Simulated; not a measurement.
# Al2Ru: tests of the settings

This session on Al2Ru sets out to see how the level of the exchange-correlation grid moves the results, then sweep the ratio of density to wavefunction cutoff, then make a cell with atoms moved and axes strained at random.

Computed with an electronic-structure code (DFT r2SCAN, scalar-relativistic, plane waves, PAW, unless a step's input says otherwise).

1 further run of the same task is left out (set aside as unsound or not needed). Runs told in other sessions of the task aren't counted.

## 1. The structure to begin with

It takes space group Fddd (No. 70, orthorhombic). Conventional cell: a = 4.705 Å, b = 7.980 Å, c = 8.783 Å, α = 90.00°, β = 90.00°, γ = 90.00°. Al (site symmetry 2) is surrounded by 5 Ru at 2.57 to 2.72 Å and 5 Al at 2.60 to 2.73 Å. Ru (site symmetry 222) is surrounded by 10 Al at 2.57 to 2.72 Å.

Coordinates:

```
CELL_PARAMETERS angstrom
0.00000 3.98984 4.39153
2.35247 0.00000 4.39153
2.35247 3.98984 0.00000
ATOMIC_POSITIONS crystal
Al 0.07906 0.42094 0.07906
Al 0.42094 0.07906 0.42094
Al 0.17094 0.82906 0.17094
Al 0.82906 0.17094 0.82906
Ru 0.75000 0.75000 0.75000
Ru 0.50000 0.50000 0.50000
```

Source of the structure: the Materials Project (structure only). It is taken as it stands there.

## 2. The base run, which the others are set against

Contents of input.yaml:

```yaml
crystal:
  lattice:
    - [0.0, 3.9898374997, 4.3915250777]
    - [2.3524746913, 0.0, 4.3915250777]
    - [2.3524746913, 3.9898374997, 0.0]
  atoms:
    - { symbol: Al, position: [0.07906103, 0.42093897, 0.07906103] }
    - { symbol: Al, position: [0.42093897, 0.07906103, 0.42093897] }
    - { symbol: Al, position: [0.17093897, 0.82906103, 0.17093897] }
    - { symbol: Al, position: [0.82906103, 0.17093897, 0.82906103] }
    - { symbol: Ru, position: [0.75, 0.75, 0.75] }
    - { symbol: Ru, position: [0.5, 0.5, 0.5] }
basis:
  ecutwfc: 500
kpoints:
  mp_grid: { grid: [10, 10, 10] }
hamiltonian:
  xc: r2scan
scf:
  occupations: { method: gaussian, width: 0.01 }
output:
  forces: true
  stress: true
  eigenvalues: true
  populations: true
```


## 3. Level of the exchange-correlation grid set to 1

Edit input.yaml of step 2 so:

```diff
@@ -14,2 +14,3 @@
   ecutwfc: 500
+  xc_grid: 1
 kpoints:
@@ -24,2 +25 @@
   eigenvalues: true
-  populations: true
```

Run with:

```sh
> dft run input.yaml --threads 1 --pin off --max-ram 2560MiB --backend cpu --events-out ev --progress --plain --runs-dir out
```

Standard output (excerpt; [...] marks lines left out):

```text
Warning: RAYON_NUM_THREADS=1 ignored (pool sized by the plan → 1); use --threads N
[...]
Pseudopotentials: kind: paw
Pseudopotential: Al, paw, valence charge 3, recommended cutoff 500 eV (meta_gga), Al.paw
Pseudopotential: Ru, paw, valence charge 16, recommended cutoff 500 eV (meta_gga), Ru.paw
Functional definition: r2SCAN
[...]
Crystal: 6 atoms, lattice volume = 82.438 Å³
Basis set: ecut = 500 eV, 2075 PW (Γ)
Bands: 28, of which v1, the nominal top of the filled ones, is band 22 counted from 1 (21 counted from 0)
Symmetry: 8 space group operations
Space group: Fddd (ITA 70), of the structure as read, at distance tolerance 4.4e-5 Å
k-points: 171 of 1000
[...]
SCF iter   1: F=—  HF=-13947.617939 eV  |F-HF|=—  |Δ(HF+E_count)|=         —  Δρ=6.37e-3  dr2=2.72e-2  dr2_τ=5.20e-2  ethr=1.77e-3  ⟨swp⟩=7.3  Hψ=23391  notcnv=0
[...]
SCF iter   7: F=-13947.667759 eV  HF=-13947.667758 eV  |F-HF|=5.63e-7  |Δ(HF+E_count)|=   6.61e-7  Δρ=4.09e-6  dr2=4.97e-9  dr2_τ=9.86e-10  ethr=2.27e-10  ⟨swp⟩=6.0  Hψ=18122  notcnv=0
[...]
SCF converged after 7 iterations
Free energy (F): -13947.667759 eV
[...]
E sigma→0 (E₀):  -13947.667759 eV
Fermi energy:    14.199408 eV
[...]
--- Forces (eV/Å), atoms counted from 1 ---
  atom   1  Al     0.00000000    -0.00894296     0.00000000
  atom   2  Al     0.00000000     0.00894296     0.00000000
  atom   3  Al     0.00000000     0.00894296     0.00000000
  atom   4  Al     0.00000000    -0.00894296     0.00000000
  atom   5  Ru    -0.00000000     0.00000000     0.00000000
  atom   6  Ru     0.00000000     0.00000000     0.00000000
[...]
--- Stress (GPa, compression-positive) ---
        0.092365       0.000000       0.000000
        0.000000      -0.018005       0.000000
        0.000000       0.000000       0.011703
  P = ⅓ Tr σ = 0.0287 GPa (0.287 kbar)
--- Band table (eV; the first three rows and the last of 171) ---
  k-point 0: bands = ["-60.6251", "-60.6108", "-29.9906", "-29.9072", "-29.8970", "-29.8433", "-29.8339", "-29.8313", "2.4679", "7.5912", "9.1741", "9.1849", "9.7297", "10.3637", "10.5058", "10.6060", "10.6786", "10.9858", "12.0059", "12.7629", "12.8861", "14.1126", "15.9621", "16.4813", [...]
[...]
```

It took 50 s on 1 thread of Arm Neoverse V2, shared host; peak memory 0.62 GiB.

Result: -2324.6113 eV/atom at zero smearing, pressure 0.03 GPa, largest force 0.009 eV/Å and a gap of 0.17 eV on the mesh.

## 4. Level of the exchange-correlation grid: 2

Edit input.yaml of step 3 so:

```diff
@@ -14,3 +14,3 @@
   ecutwfc: 500
-  xc_grid: 1
+  xc_grid: 2
 kpoints:
```

Run with:

```sh
> dft run input.yaml --threads 1 --pin off --max-ram 2560MiB --backend cpu --events-out ev --progress --plain --runs-dir out
```

Standard output (excerpt; [...] marks lines left out):

```text
Warning: RAYON_NUM_THREADS=1 ignored (pool sized by the plan → 1); use --threads N
[...]
Pseudopotentials: kind: paw
Pseudopotential: Al, paw, valence charge 3, recommended cutoff 500 eV (meta_gga), Al.paw
Pseudopotential: Ru, paw, valence charge 16, recommended cutoff 500 eV (meta_gga), Ru.paw
Functional definition: r2SCAN
[...]
Crystal: 6 atoms, lattice volume = 82.438 Å³
Basis set: ecut = 500 eV, 2075 PW (Γ), exchange–correlation on 90×80×72 points (8 copies of the dense FFT grid, shifted against one another)
Bands: 28, of which v1, the nominal top of the filled ones, is band 22 counted from 1 (21 counted from 0)
Symmetry: 8 space group operations
Space group: Fddd (ITA 70), of the structure as read, at distance tolerance 4.4e-5 Å
k-points: 171 of 1000
[...]
SCF iter   1: F=—  HF=-13947.618412 eV  |F-HF|=—  |Δ(HF+E_count)|=         —  Δρ=6.37e-3  dr2=2.72e-2  dr2_τ=5.20e-2  ethr=1.77e-3  ⟨swp⟩=7.3  Hψ=23391  notcnv=0
[...]
SCF iter   7: F=-13947.668281 eV  HF=-13947.668281 eV  |F-HF|=5.28e-9  |Δ(HF+E_count)|=   3.80e-7  Δρ=4.11e-6  dr2=5.08e-9  dr2_τ=9.84e-10  ethr=2.27e-10  ⟨swp⟩=6.0  Hψ=18133  notcnv=0
[...]
SCF converged after 7 iterations
Free energy (F): -13947.668281 eV
[...]
E sigma→0 (E₀):  -13947.668281 eV
Fermi energy:    14.199725 eV
[...]
--- Forces (eV/Å), atoms counted from 1 ---
  atom   1  Al     0.00000000    -0.00171454     0.00000000
  atom   2  Al     0.00000000     0.00171454     0.00000000
  atom   3  Al     0.00000000     0.00171454     0.00000000
  atom   4  Al     0.00000000    -0.00171454     0.00000000
  atom   5  Ru    -0.00000000     0.00000000     0.00000000
  atom   6  Ru     0.00000000     0.00000000     0.00000000
[...]
--- Stress (GPa, compression-positive) ---
        0.103822       0.000000       0.000000
        0.000000      -0.001987       0.000000
        0.000000       0.000000       0.024858
  P = ⅓ Tr σ = 0.0422 GPa (0.422 kbar)
--- Band table (eV; the first three rows and the last of 171) ---
[... band rows left out ...]
[...]
```

Wall time 51 s (1 thread of Arm Neoverse V2, shared host); peak memory 0.65 GiB.

Result: -2324.6114 eV/atom at zero smearing, pressure 0.04 GPa and a gap of 0.17 eV on the mesh.

## 5. Level of the exchange-correlation grid: 3

Edit input.yaml of step 4 so:

```diff
@@ -14,3 +14,3 @@
   ecutwfc: 500
-  xc_grid: 2
+  xc_grid: 3
 kpoints:
```

Run with:

```sh
> dft run input.yaml --threads 1 --pin off --max-ram 2560MiB --backend cpu --events-out ev --progress --plain --runs-dir out
```

Standard output (excerpt; [...] marks lines left out):

```text
Warning: RAYON_NUM_THREADS=1 ignored (pool sized by the plan → 1); use --threads N
[...]
Pseudopotentials: kind: paw
Pseudopotential: Al, paw, valence charge 3, recommended cutoff 500 eV (meta_gga), Al.paw
Pseudopotential: Ru, paw, valence charge 16, recommended cutoff 500 eV (meta_gga), Ru.paw
Functional definition: r2SCAN
[...]
Crystal: 6 atoms, lattice volume = 82.438 Å³
Basis set: ecut = 500 eV, 2075 PW (Γ), exchange–correlation on 135×120×108 points (27 copies of the dense FFT grid, shifted against one another)
Bands: 28, of which v1, the nominal top of the filled ones, is band 22 counted from 1 (21 counted from 0)
Symmetry: 8 space group operations
Space group: Fddd (ITA 70), of the structure as read, at distance tolerance 4.4e-5 Å
k-points: 171 of 1000
[...]
SCF iter   1: F=—  HF=-13947.618388 eV  |F-HF|=—  |Δ(HF+E_count)|=         —  Δρ=6.37e-3  dr2=2.72e-2  dr2_τ=5.20e-2  ethr=1.77e-3  ⟨swp⟩=7.3  Hψ=23391  notcnv=0
[...]
SCF iter   7: F=-13947.668264 eV  HF=-13947.668264 eV  |F-HF|=5.27e-9  |Δ(HF+E_count)|=   3.79e-7  Δρ=4.11e-6  dr2=5.09e-9  dr2_τ=9.85e-10  ethr=2.27e-10  ⟨swp⟩=6.0  Hψ=18132  notcnv=0
[...]
SCF converged after 7 iterations
Free energy (F): -13947.668264 eV
[...]
E sigma→0 (E₀):  -13947.668264 eV
Fermi energy:    14.199695 eV
[...]
--- Forces (eV/Å), atoms counted from 1 ---
  atom   1  Al     0.00000000    -0.00177269     0.00000000
  atom   2  Al     0.00000000     0.00177269     0.00000000
  atom   3  Al     0.00000000     0.00177269     0.00000000
  atom   4  Al     0.00000000    -0.00177269     0.00000000
  atom   5  Ru    -0.00000000     0.00000000     0.00000000
  atom   6  Ru     0.00000000     0.00000000     0.00000000
[...]
--- Stress (GPa, compression-positive) ---
        0.103070       0.000000       0.000000
        0.000000      -0.002407       0.000000
        0.000000       0.000000       0.024170
  P = ⅓ Tr σ = 0.0416 GPa (0.416 kbar)
--- Band table (eV; the first three rows and the last of 171) ---
[... band rows left out ...]
[...]
```

It took 54 s on 1 thread of Arm Neoverse V2, shared host; peak memory 0.73 GiB.

Result: -2324.6114 eV/atom at zero smearing, pressure 0.04 GPa and a gap of 0.17 eV on the mesh.

## 6. Level of the exchange-correlation grid: 4

Edit input.yaml of step 5 so:

```diff
@@ -14,3 +14,3 @@
   ecutwfc: 500
-  xc_grid: 3
+  xc_grid: 4
 kpoints:
```

Run with:

```sh
> dft run input.yaml --threads 1 --pin off --max-ram 2560MiB --backend cpu --events-out ev --progress --plain --runs-dir out
```

Standard output (excerpt; [...] marks lines left out):

```text
Warning: RAYON_NUM_THREADS=1 ignored (pool sized by the plan → 1); use --threads N
[...]
Pseudopotentials: kind: paw
Pseudopotential: Al, paw, valence charge 3, recommended cutoff 500 eV (meta_gga), Al.paw
Pseudopotential: Ru, paw, valence charge 16, recommended cutoff 500 eV (meta_gga), Ru.paw
Functional definition: r2SCAN
[...]
Crystal: 6 atoms, lattice volume = 82.438 Å³
Basis set: ecut = 500 eV, 2075 PW (Γ), exchange–correlation on 180×160×144 points (64 copies of the dense FFT grid, shifted against one another)
Bands: 28, of which v1, the nominal top of the filled ones, is band 22 counted from 1 (21 counted from 0)
Symmetry: 8 space group operations
Space group: Fddd (ITA 70), of the structure as read, at distance tolerance 4.4e-5 Å
k-points: 171 of 1000
[...]
SCF iter   1: F=—  HF=-13947.618389 eV  |F-HF|=—  |Δ(HF+E_count)|=         —  Δρ=6.37e-3  dr2=2.72e-2  dr2_τ=5.20e-2  ethr=1.77e-3  ⟨swp⟩=7.3  Hψ=23391  notcnv=0
[...]
SCF iter   7: F=-13947.668263 eV  HF=-13947.668263 eV  |F-HF|=5.27e-9  |Δ(HF+E_count)|=   3.79e-7  Δρ=4.11e-6  dr2=5.08e-9  dr2_τ=9.84e-10  ethr=2.27e-10  ⟨swp⟩=6.0  Hψ=18127  notcnv=0
[...]
SCF converged after 7 iterations
Free energy (F): -13947.668263 eV
[...]
E sigma→0 (E₀):  -13947.668263 eV
Fermi energy:    14.199695 eV
[...]
--- Forces (eV/Å), atoms counted from 1 ---
  atom   1  Al     0.00000000    -0.00177203     0.00000000
  atom   2  Al     0.00000000     0.00177203     0.00000000
  atom   3  Al     0.00000000     0.00177203     0.00000000
  atom   4  Al     0.00000000    -0.00177203     0.00000000
  atom   5  Ru     0.00000000     0.00000000     0.00000000
  atom   6  Ru    -0.00000000     0.00000000     0.00000000
[...]
--- Stress (GPa, compression-positive) ---
        0.103054       0.000000       0.000000
        0.000000      -0.002412       0.000000
        0.000000       0.000000       0.024142
  P = ⅓ Tr σ = 0.0416 GPa (0.416 kbar)
--- Band table (eV; the first three rows and the last of 171) ---
[... band rows left out ...]
[...]
```

Run time: 56 s. Hardware: 1 thread of Arm Neoverse V2, shared host; peak memory 0.88 GiB.

Read-out: -2324.6114 eV/atom at zero smearing, pressure 0.04 GPa and a gap of 0.17 eV on the mesh.

## 7. The sweep of the level of the exchange-correlation grid side by side

Energies are per atom, extrapolated to zero smearing, and count from the run at 4. Pressure is positive in compression.

```tsv
level	ΔE (meV/atom)	pressure (GPa)	largest change of a force component (eV/Å)	gap on the mesh (eV)	SCF cycles	CPU time
1	0.08	0.03	0.007	0.174	7	50 s
2	0.00	0.04	0.000	0.174	7	52 s
3	0.00	0.04	0.000	0.174	7	54 s
4	0.00	0.04	0.000	0.174	7	56 s
```

Times: CPU seconds on a shared machine, a rough guide.

Over the range tried, the level of the exchange-correlation grid moves the energy by 0.08 meV/atom at most. Forces stay within 0.01 eV/Å of the reference from 1 on.

(Part 1 of 2 ends here.)
